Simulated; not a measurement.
# ZnS2: a trial structure relaxed, part 2 of 2

Aim: relax ZnS2 from this start, structure listed in a database for this formula (Pa-3, No. 205), and see where it ends.

DFT r2SCAN, scalar-relativistic, plane waves, PAW.

## (3) Relaxing cell and atoms

Contents of input.yaml:

```yaml
crystal:
  lattice:
    - [5.94543046, 0.0, 0.0]
    - [0.0, 5.94543046, 0.0]
    - [0.0, 0.0, 5.94543046]
  atoms:
    - { symbol: Zn, position: [0.5, 0.5, 0.0] }
    - { symbol: Zn, position: [0.5, 0.0, 0.5] }
    - { symbol: Zn, position: [0.0, 0.5, 0.5] }
    - { symbol: Zn, position: [0.0, 0.0, 0.0] }
    - { symbol: S, position: [0.10024639, 0.89975361, 0.39975361] }
    - { symbol: S, position: [0.89975361, 0.39975361, 0.10024639] }
    - { symbol: S, position: [0.39975361, 0.10024639, 0.89975361] }
    - { symbol: S, position: [0.60024639, 0.60024639, 0.60024639] }
    - { symbol: S, position: [0.89975361, 0.10024639, 0.60024639] }
    - { symbol: S, position: [0.10024639, 0.60024639, 0.89975361] }
    - { symbol: S, position: [0.60024639, 0.89975361, 0.10024639] }
    - { symbol: S, position: [0.39975361, 0.39975361, 0.39975361] }
basis:
  ecutwfc: 500
kpoints:
  mp_grid: { grid: [6, 6, 6] }
hamiltonian:
  xc: r2scan
scf:
  occupations: { method: gaussian, width: 0.02 }
output:
  forces: true
  stress: true
  eigenvalues: true
relax:
  adjacent_minimum: "off"
  f_tol: 0.01
  max_steps: 80
  cell: { stress_tol: 0.05 }
```

Command:

```
$ dft run input.yaml --threads 1 --pin off --max-ram 2560MiB --backend cpu --events-out ev --progress --plain --runs-dir out
```

Log:

```text
Warning: RAYON_NUM_THREADS=1 ignored (pool sized by the plan → 1); use --threads N
Engine: dft, x86_64-unknown-linux-gnu
Pseudopotentials: kind: paw
Pseudopotential: Zn, paw, valence charge 12, recommended cutoff 500 eV (meta_gga), Zn.paw
Pseudopotential: S, paw, valence charge 6, recommended cutoff 500 eV (meta_gga), S.paw
Functional definition: r2SCAN
  parameter k0 = 0.174
  parameter k1 = 0.065
  parameter a1 = 4.9479
  exchange = r2scan_x(k0 = k0, k1 = k1, a1 = a1)
  correlation = r2scan_c
Crystal: 12 atoms, lattice volume = 210.160 Å³
Basis set: ecut = 500 eV, 5377 PW (Γ), exchange–correlation on 180×180×180 points (64 copies of the dense FFT grid, shifted against one another)
Bands: 60, of which v1, the nominal top of the filled ones, is band 48 counted from 1 (47 counted from 0)
Symmetry: 24 space group operations
Space group: Pa-3 (ITA 205), of the structure as read, at distance tolerance 5.9e-5 Å
k-points: 24 of 216
Non-local potential: Zn, projectors of the file, l = 0: 2, l = 1: 2, l = 2: 3, l = 3: 1
Non-local potential: S, projectors of the file, l = 0: 2, l = 1: 2, l = 2: 2
PAW form: soft (Blöchl's): semilocal exchange-correlation on the pseudo side does not see the compensation charge
PAW frozen core: Zn, regenerated for the run's functional (the file was generated under x = pbe(κ = 0.804, μ = 0.2195149727645171), c = pbe(β = 0.06672455060314922))
PAW frozen core: S, regenerated for the run's functional (the file was generated under x = pbe(κ = 0.804, μ = 0.2195149727645171), c = pbe(β = 0.06672455060314922))
PAW one-centre angular grid: Zn, 590 points (default); XC on 261 of its mesh's 2673 points in the sphere
PAW one-centre angular grid: S, 302 points (default); XC on 160 Gauss nodes
Initial density: superposition of atomic densities (neutral atoms: chi_scale 0, normalization atom), corrected by the library's trained network
Initial wavefunctions: pseudopotential atomic-orbital guess
Functional: x = r2scan, c = r2scan; τ floored in thin density (d = 2e-4 eV/Å³)
SCF iter   1: F=—  HF=-20555.301270 eV  |F-HF|=—  |Δ(HF+E_count)|=         —  Δρ=1.46e-2  dr2=2.22e-1  dr2_τ=7.62e-2  ethr=1.77e-3  ⟨swp⟩=8.5  Hψ=6797  notcnv=0  defer=5
preconditioner: auto → Resta (q_TF=auto, 2.394 Å⁻¹)  ε∞=6.2  [insulator: Δε(μ)=1.921 eV  Ē_g=11.013 eV  σ=0.020 eV  W_gap=1.00  n_scr=56 (ndim 8)  ℏωp=25.1 eV  f_vac=0.000  D(μ)=0.00/eV (n_scr^D=0)  ε∞_Penn≈6.2]
SCF iter   2: F=—  HF=-20555.337657 eV  |F-HF|=—  |Δ(HF+E_count)|=   3.64e-2  Δρ=3.48e-3  dr2=1.42e-2  dr2_τ=1.37e-3  ethr=2.32e-4  ⟨swp⟩=2.0  Hψ=2777  notcnv=0  defer=128
SCF iter   3: F=—  HF=-20555.331157 eV  |F-HF|=—  |Δ(HF+E_count)|=   6.50e-3  Δρ=3.54e-3  dr2=1.23e-2  dr2_τ=1.27e-4  ethr=1.48e-5  ⟨swp⟩=2.0  Hψ=2429  notcnv=0  defer=128
SCF iter   4: F=—  HF=-20555.330669 eV  |F-HF|=—  |Δ(HF+E_count)|=   4.88e-4  Δρ=1.31e-3  dr2=1.81e-3  dr2_τ=3.06e-5  ethr=1.28e-5  ⟨swp⟩=1.0  Hψ=1312  notcnv=0  defer=128
SCF iter   5: F=—  HF=-20555.330872 eV  |F-HF|=—  |Δ(HF+E_count)|=   2.03e-4  Δρ=3.24e-4  dr2=1.21e-4  dr2_τ=2.23e-6  ethr=1.88e-6  ⟨swp⟩=1.3  Hψ=1522  notcnv=0  defer=128
SCF iter   6: F=—  HF=-20555.330897 eV  |F-HF|=—  |Δ(HF+E_count)|=   2.49e-5  Δρ=5.92e-5  dr2=4.17e-6  dr2_τ=5.22e-8  ethr=1.26e-7  ⟨swp⟩=1.8  Hψ=1892  notcnv=0  defer=128
SCF iter   7: F=—  HF=-20555.330856 eV  |F-HF|=—  |Δ(HF+E_count)|=   4.01e-5  Δρ=4.05e-6  dr2=4.11e-8  dr2_τ=2.31e-9  ethr=1.04e-10  ⟨swp⟩=9.4  Hψ=7721  notcnv=0
SCF iter   8: F=-20555.330857 eV  HF=-20555.330857 eV  |F-HF|=7.68e-10  |Δ(HF+E_count)|=   1.75e-8  Δρ=1.05e-6  dr2=2.42e-9  dr2_τ=6.39e-11  ethr=4.28e-11  ⟨swp⟩=2.1  Hψ=4378  notcnv=0
SCF 1 converged in 8 iterations: F = -20555.330857 eV  dr2 = 2.42e-9
relax step   1: F+E_penalty+E_count = -20555.33085651 eV  Δ(F+E_penalty+E_count) = +0.000e0 eV  max|allowed force component| = 6.180e-2 eV/Å  Δτ_max = 0.0000 Å  P = +0.289 GPa  Ω = 210.160 Å³  (8 SCF iters, dr2 threshold 1.00e-7 eV, accepted)
Crystal: 12 atoms, lattice volume = 210.475 Å³
Initial density: handed on by an earlier stage of this run
Initial wavefunctions: those handed on with the density
iter 1 solved again at ethr=4.79e-8 eV; its pass at ethr=3.10e-3 eV (dr2=4.60e-5 eV) is discarded
SCF iter   1: F=—  HF=-20555.332131 eV  |F-HF|=—  |Δ(HF+E_count)|=         —  Δρ=1.96e-4  dr2=6.41e-5  dr2_τ=2.58e-4  ethr=4.79e-8  ⟨swp⟩=3.0  Hψ=6198  notcnv=0
preconditioner: auto → Resta (q_TF=auto, 2.394 Å⁻¹)  ε∞=6.3  [insulator: Δε(μ)=1.934 eV  Ē_g=10.859 eV  σ=0.020 eV  W_gap=1.00  n_scr=56 (ndim 8)  ℏωp=25.1 eV  f_vac=0.000  D(μ)=0.00/eV (n_scr^D=0)  ε∞_Penn≈6.3]
SCF iter   2: F=—  HF=-20555.332363 eV  |F-HF|=—  |Δ(HF+E_count)|=   2.32e-4  Δρ=1.18e-4  dr2=2.43e-5  dr2_τ=3.70e-7  ethr=4.79e-8  ⟨swp⟩=2.0  Hψ=2592  notcnv=0
SCF iter   3: F=—  HF=-20555.332366 eV  |F-HF|=—  |Δ(HF+E_count)|=   2.13e-6  Δρ=4.24e-5  dr2=3.73e-6  dr2_τ=2.08e-7  ethr=2.54e-8  ⟨swp⟩=2.0  Hψ=2553  notcnv=0
SCF iter   4: F=—  HF=-20555.332363 eV  |F-HF|=—  |Δ(HF+E_count)|=   2.02e-6  Δρ=1.87e-5  dr2=6.12e-7  dr2_τ=2.02e-8  ethr=3.89e-9  ⟨swp⟩=2.0  Hψ=2392  notcnv=0
SCF iter   5: F=-20555.332363 eV  HF=-20555.332363 eV  |F-HF|=1.63e-8  |Δ(HF+E_count)|=   8.20e-8  Δρ=6.63e-6  dr2=9.79e-8  dr2_τ=1.86e-9  ethr=2.49e-10  ⟨swp⟩=6.5  Hψ=5708  notcnv=0
SCF 2 converged in 5 iterations: F = -20555.332363 eV  dr2 = 9.79e-8
relax step   2: F+E_penalty+E_count = -20555.33236342 eV  Δ(F+E_penalty+E_count) = -1.507e-3 eV  max|allowed force component| = 1.579e-2 eV/Å  Δτ_max = 0.0023 Å  P = +0.061 GPa  Ω = 210.475 Å³  energy of the carried Pulay correction = -6.528e-5 eV  (5 SCF iters, dr2 threshold 2.39e-7 eV, accepted)
Crystal: 12 atoms, lattice volume = 210.542 Å³
iter 1 solved again at ethr=5.94e-9 eV; its pass at ethr=3.10e-3 eV (dr2=5.70e-6 eV) is discarded
SCF iter   1: F=—  HF=-20555.332432 eV  |F-HF|=—  |Δ(HF+E_count)|=         —  Δρ=7.15e-5  dr2=7.98e-6  dr2_τ=2.94e-5  ethr=5.94e-9  ⟨swp⟩=3.2  Hψ=5961  notcnv=0
preconditioner: auto → Resta (q_TF=auto, 2.394 Å⁻¹)  ε∞=6.3  [insulator: Δε(μ)=1.930 eV  Ē_g=10.856 eV  σ=0.020 eV  W_gap=1.00  n_scr=56 (ndim 8)  ℏωp=25.1 eV  f_vac=0.000  D(μ)=0.00/eV (n_scr^D=0)  ε∞_Penn≈6.3]
SCF iter   2: F=—  HF=-20555.332454 eV  |F-HF|=—  |Δ(HF+E_count)|=   2.18e-5  Δρ=4.22e-5  dr2=2.71e-6  dr2_τ=5.26e-8  ethr=5.94e-9  ⟨swp⟩=2.0  Hψ=2592  notcnv=0
SCF iter   3: F=—  HF=-20555.332455 eV  |F-HF|=—  |Δ(HF+E_count)|=   4.63e-7  Δρ=1.23e-5  dr2=2.96e-7  dr2_τ=1.03e-8  ethr=2.83e-9  ⟨swp⟩=2.0  Hψ=2529  notcnv=0
SCF iter   4: F=—  HF=-20555.332455 eV  |F-HF|=—  |Δ(HF+E_count)|=   1.54e-7  Δρ=5.52e-6  dr2=5.10e-8  dr2_τ=1.08e-9  ethr=3.08e-10  ⟨swp⟩=2.0  Hψ=2392  notcnv=0
SCF iter   5: F=-20555.332455 eV  HF=-20555.332455 eV  |F-HF|=3.91e-9  |Δ(HF+E_count)|=  2.11e-10  Δρ=1.73e-6  dr2=5.61e-9  dr2_τ=3.58e-10  ethr=1.62e-11  ⟨swp⟩=5.9  Hψ=5423  notcnv=0
SCF 3 converged in 5 iterations: F = -20555.332455 eV  dr2 = 5.61e-9
relax step   3: F+E_penalty+E_count = -20555.33245458 eV  Δ(F+E_penalty+E_count) = -9.115e-5 eV  max|allowed force component| = 3.540e-4 eV/Å  Δτ_max = 0.0008 Å  P = -0.000 GPa  Ω = 210.542 Å³  energy of the carried Pulay correction = -7.910e-5 eV  (5 SCF iters, dr2 threshold 1.56e-8 eV, accepted)
Initial wavefunctions: pseudopotential atomic-orbital guess (no wavefunctions were taken with the density)
iter 1 solved again at ethr=1.47e-7 eV; its pass at ethr=3.10e-3 eV (dr2=1.41e-4 eV) is discarded
SCF iter   1: F=—  HF=-20555.332567 eV  |F-HF|=—  |Δ(HF+E_count)|=         —  Δρ=2.83e-6  dr2=8.77e-9  dr2_τ=2.04e-9  ethr=1.47e-7  ⟨swp⟩=3.1  Hψ=10511  notcnv=0
eigensolver tolerance schedule: the retry pair's looser diagonalisation over-reported the residual by 16056.10 of it (diagonalisation noise at 3.16 of the residual, at the tolerance the schedule requests for it); recorded, not acted on — ethr = c·dr2/N_el stays at c = 1.0e-1
SCF iter   2: F=—  HF=-20555.332527 eV  |F-HF|=—  |Δ(HF+E_count)|=   3.99e-5  Δρ=2.64e-6  dr2=8.55e-9  dr2_τ=5.40e-10  ethr=9.14e-12  ⟨swp⟩=3.0  Hψ=3606  notcnv=0
SCF iter   3: F=—  HF=-20555.332527 eV  |F-HF|=—  |Δ(HF+E_count)|=  7.42e-10  Δρ=9.14e-7  dr2=1.21e-9  dr2_τ=5.65e-11  ethr=8.90e-12  ⟨swp⟩=2.7  Hψ=2614  notcnv=0
SCF iter   4: F=—  HF=-20555.332527 eV  |F-HF|=—  |Δ(HF+E_count)|=  5.35e-10  Δρ=3.23e-7  dr2=1.48e-10  dr2_τ=4.08e-11  ethr=1.26e-12  ⟨swp⟩=2.0  Hψ=2592  notcnv=0
SCF iter   5: F=-20555.332527 eV  HF=-20555.332527 eV  |F-HF|=3.64e-12  |Δ(HF+E_count)|=  3.27e-11  Δρ=1.53e-7  dr2=4.54e-11  dr2_τ=1.95e-12  ethr=1.00e-12  ⟨swp⟩=4.8  Hψ=5078  notcnv=0
SCF 4 converged in 5 iterations: F = -20555.332527 eV  dr2 = 4.54e-11
relax step   4: F+E_penalty+E_count = -20555.33252688 eV  Δ(F+E_penalty+E_count) = -7.230e-5 eV  max|allowed force component| = 3.510e-4 eV/Å  Δτ_max = 0.0000 Å  P = +0.000 GPa  Ω = 210.542 Å³  stress off target by 7.63e-5 GPa  SCF on the basis re-selected at this cell (its energy is not comparable with the rows above)  (5 SCF iters)
basis re-selected at this cell: Δ(F+E_penalty+E_count) = -7.230e-5 eV, ΔP = +0.000 GPa vs the last step (what re-selecting the basis moved, of the pressure what is left beyond the Pulay correction that the steps carried, after the strain that the cell walked since its last selection, with what the two solves' SCF thresholds leave and, on support functions, any second-order correction that the steps lacked; it is no measure of the basis error at this ecutwfc). This SCF's stress stands 7.63e-5 GPa from its target on what of the cell is left free (relax.cell.stress_tol is 5.00e-2 GPa) and its largest allowed force component is 3.51e-4 eV/Å (relax.f_tol is 1.00e-2 eV/Å): within both
SCF converged after 5 iterations
Free energy (F): -20555.332527 eV
Harris-Foulkes:  -20555.332527 eV  (|F-HF|=3.64e-12)
Internal energy: -20555.332527 eV  (E = F + TS)
E sigma→0 (E₀):  -20555.332527 eV
Fermi energy:    8.875431 eV
--- Per-component energies (eV) ---
  E_band       = 104.542525
  E_kinetic    = 1376.790855
  E_local      = -8193.908288  (includes V_loc(G=0)·N_el)
  E_nonlocal   = 2710.323515
  E_hartree    = 3416.340664
  E_xc         = -1226.760635
  E_vxc        = -965.805127  (∫ρ·V_xc dr)
  E_paw        = -12287.405008  (= ΣΔE_a)
  E_vpaw       = -1701.721275  (= ΣTr[D̂ρ^β])
  E_aug_tail   = -0.000150  (compensation charges beyond the density's cutoff)
  E_vtau       = 46.181339  (kinetic-family band-sum trace: ∫τ·v_τ [+ j·A + Jᵃ·Aᵃ] dr)
  E_ewald      = -6349.104871
  E_core_change = -1.608609  (= ΣΔE_core)
  E_smearing   = -0.000000  (= −TS)
  E_closure    = 0.000000  (closes the sum)
  Σ components = -20555.332527   (vs F -20555.332527, Δ=0.00e0)
--- Forces (eV/Å), atoms counted from 1 ---
  atom   1  Zn    -0.00000000     0.00000000     0.00000000
  atom   2  Zn     0.00000000    -0.00000000     0.00000000
  atom   3  Zn     0.00000000    -0.00000000    -0.00000000
  atom   4  Zn     0.00000000    -0.00000000     0.00000000
  atom   5  S      0.00035100    -0.00035100    -0.00035100
  atom   6  S     -0.00035100    -0.00035100     0.00035100
  atom   7  S     -0.00035100     0.00035100    -0.00035100
  atom   8  S      0.00035100     0.00035100     0.00035100
  atom   9  S     -0.00035100     0.00035100     0.00035100
  atom  10  S      0.00035100     0.00035100    -0.00035100
  atom  11  S      0.00035100    -0.00035100     0.00035100
  atom  12  S     -0.00035100    -0.00035100    -0.00035100
  max |Σ_I F_I| component: 2.08e-17 eV/Å
--- Stress (GPa, compression-positive) ---
        0.000076       0.000000       0.000000
        0.000000       0.000076       0.000000
        0.000000       0.000000       0.000076
  P = ⅓ Tr σ = 0.0001 GPa (0.001 kbar)
--- Band table (eV; the first three rows and the last of 24) ---
  k-point 0: bands = ["-8.9114", "-7.8577", "-7.8577", "-7.8577", "-4.1912", "-4.1912", "-4.1912", "-3.5289", "0.4344", "0.4344", "0.4344", "0.7060", "0.7060", "0.7060", "0.7121", "0.7121", "1.0087", "1.0087", "1.0087", "1.0800", "1.0879", "1.0879", "1.0971", "1.0971", "1.0971", "1.1170", "1.1170", "1.1170", "1.7508", "2.1268", "2.1268", "2.1268", "2.3530", "2.3530", "2.3530", "2.8537", "2.8537", "3.6533", "3.6533", "3.6533", "4.2707", "4.2707", "4.2707", "7.2028", "7.2028", "7.2028", "7.9107", "7.9107", "9.9184", "10.8512", "11.1020", "11.1020", "11.1020", "13.2056", "13.2056", "13.2056", "13.6336", "13.6336", "13.6336", "14.7708"]
  k-point 1: bands = ["-8.8503", "-7.9397", "-7.8490", "-7.8488", "-4.1915", "-4.1865", "-4.1732", "-3.6093", "0.4424", "0.4681", "0.4928", "0.6988", "0.7058", "0.7142", "0.7148", "0.7259", "0.9892", "0.9897", "0.9983", "1.0341", "1.0497", "1.0767", "1.0809", "1.0809", "1.0895", "1.0983", "1.1029", "1.1065", "1.5787", "1.7356", "1.7750", "2.0850", "2.3311", "2.6062", "2.8961", "2.9253", "3.1822", "3.4010", "3.8295", "4.1272", "4.1477", "4.4537", "4.5720", "7.0830", "7.1231", "7.3033", "7.4213", "7.8922", "10.0475", "10.3345", "10.8965", "10.9468", "11.4366", "12.6161", "12.8960", "13.1790", "13.6926", "13.7662", "13.8199", "14.3210"]
  k-point 2: bands = ["-8.6774", "-8.1539", "-7.8313", "-7.8309", "-4.1873", "-4.1789", "-4.1094", "-3.7945", "0.4562", "0.4928", "0.5659", "0.6418", "0.7146", "0.7220", "0.7454", "0.7949", "0.8757", "0.9323", "0.9444", "0.9704", "1.0121", "1.0319", "1.0362", "1.0525", "1.0844", "1.0853", "1.0939", "1.0971", "1.4323", "1.5467", "1.5544", "1.7694", "2.4731", "2.7036", "2.9877", "3.4739", "3.5436", "3.5735", "3.8499", "4.3632", "4.7256", "5.0308", "5.2452", "6.2561", "6.7422", "6.7534", "7.5095", "7.8240", "10.0808", "10.1880", "10.4876", "10.5898", "11.6770", "11.8734", "12.2657", "12.7978", "13.2370", "13.3988", "14.0112", "14.5819"]
  k-point 23: bands = ["-8.0537", "-8.0537", "-8.0537", "-8.0537", "-4.4082", "-4.4082", "-4.4082", "-4.4082", "0.3728", "0.3728", "0.3728", "0.3728", "0.5783", "0.5783", "0.5783", "0.5783", "1.0395", "1.0395", "1.0395", "1.0395", "1.0815", "1.0815", "1.0815", "1.0815", "1.1283", "1.1283", "1.1283", "1.1283", "2.2604", "2.2604", "2.2604", "2.2604", "2.7738", "2.7738", "2.7738", "2.7738", "5.2538", "5.2538", "5.2538", "5.2538", "5.5208", "5.5208", "5.5208", "5.5208", "5.5502", "5.5502", "5.5502", "5.5502", "10.2631", "10.2631", "10.2631", "10.2631", "11.5618", "11.5618", "11.5618", "11.5618", "13.1756", "13.1756", "13.1756", "13.1756"]
--- Relaxed structure (3 steps of the walk, 3 accepted, 1 SCFs on fresh bases) ---
  F+E_penalty+E_count = -20555.33252688 eV   max|allowed force component| = 3.510e-4 eV/Å   (the final SCF, on the basis selected at the relaxed cell)
  cell:  # Å, volume = 210.5421 Å³
    - [5.949032356249179, 3.2098832406453926e-33, 0.0]
    - [3.081487911019577e-33, 5.949032356249179, 0.0]
    - [0.0, 0.0, 5.949032356249179]
  atoms:
    - { symbol: Zn, position: [0.5, 0.5, -6.07863007722128e-21] }
    - { symbol: Zn, position: [0.5, -1.1397431394789865e-20, 0.5] }
    - { symbol: Zn, position: [-7.598287596526624e-21, 0.5, 0.5] }
    - { symbol: Zn, position: [-7.59828759652667e-21, -1.1397431394789883e-20, -6.078630077221236e-21] }
    - { symbol: S, position: [0.10054903573026662, 0.8994509642697334, 0.39945096426973337] }
    - { symbol: S, position: [0.8994509642697334, 0.39945096426973337, 0.10054903573026662] }
    - { symbol: S, position: [0.39945096426973337, 0.10054903573026662, 0.8994509642697334] }
    - { symbol: S, position: [0.6005490357302666, 0.6005490357302666, 0.6005490357302666] }
    - { symbol: S, position: [0.8994509642697334, 0.10054903573026662, 0.6005490357302666] }
    - { symbol: S, position: [0.10054903573026662, 0.6005490357302666, 0.8994509642697334] }
    - { symbol: S, position: [0.6005490357302666, 0.8994509642697334, 0.10054903573026662] }
    - { symbol: S, position: [0.39945096426973337, 0.39945096426973337, 0.39945096426973337] }
```

Run time: 79 s. Hardware: 1 thread of Intel Xeon 6975P-C (Granite Rapids), shared host; peak memory 0.99 GiB.

Relaxation path:

| step | energy from step 1 (eV/cell) | largest force component (eV/Å) | pressure (GPa) | volume (Å³) |
| --- | --- | --- | --- | --- |
| 1 | 0.0000 | 0.0618 | 0.29 | 210.16 |
| 2 | -0.0015 | 0.0158 | 0.06 | 210.48 |
| 3 | -0.0016 | 0.0004 | 0.00 | 210.54 |
| 4 | -0.0017 | 0.0004 | 0.00 | 210.54 |

Step 1 is the start. Step 4 repeats the geometry before it on a plane-wave basis chosen anew for that cell, so its energy need not be comparable with the rows above.

|  | before | after | change |
| --- | --- | --- | --- |
| a (Å) | 5.945 | 5.949 | +0.1 % |
| b (Å) | 5.945 | 5.949 | +0.1 % |
| c (Å) | 5.945 | 5.949 | +0.1 % |
| volume (Å³/atom) | 17.51 | 17.55 | +0.2 % |
| shortest distance (Å) | 2.065 | 2.072 | +0.4 % |
| space group (0.01 Å) | Pa-3 | Pa-3 | same |

Forces and stress were held to the start's 24 operations: a distortion of lower symmetry was not tested.

## (4) Results

What follows sums up all 2 parts. Changes of volume or cell count from the first structure of part 1.

Formation energies count from the elements, computed with the same settings in runs not shown here.

| quantity | value |
| --- | --- |
| cell | a = 5.949 Å, b = 5.949 Å, c = 5.949 Å, α = 90.00°, β = 90.00°, γ = 90.00° |
| space group | Pa-3 (No. 205) |
| volume | 17.55 Å³/atom |
| gap on the mesh | 1.93 eV |
| formation energy from the elements | -0.510 eV/atom |

The space group stayed Pa-3, and from the first guess the volume went from 17.51 to 17.55 Å³/atom. With -0.51 eV/atom it lies under the elements, which doesn't yet make it stable against other compounds of them.

These are semilocal Kohn-Sham gaps, which aren't the measured quantity. Such gaps usually fall short of the measured ones.
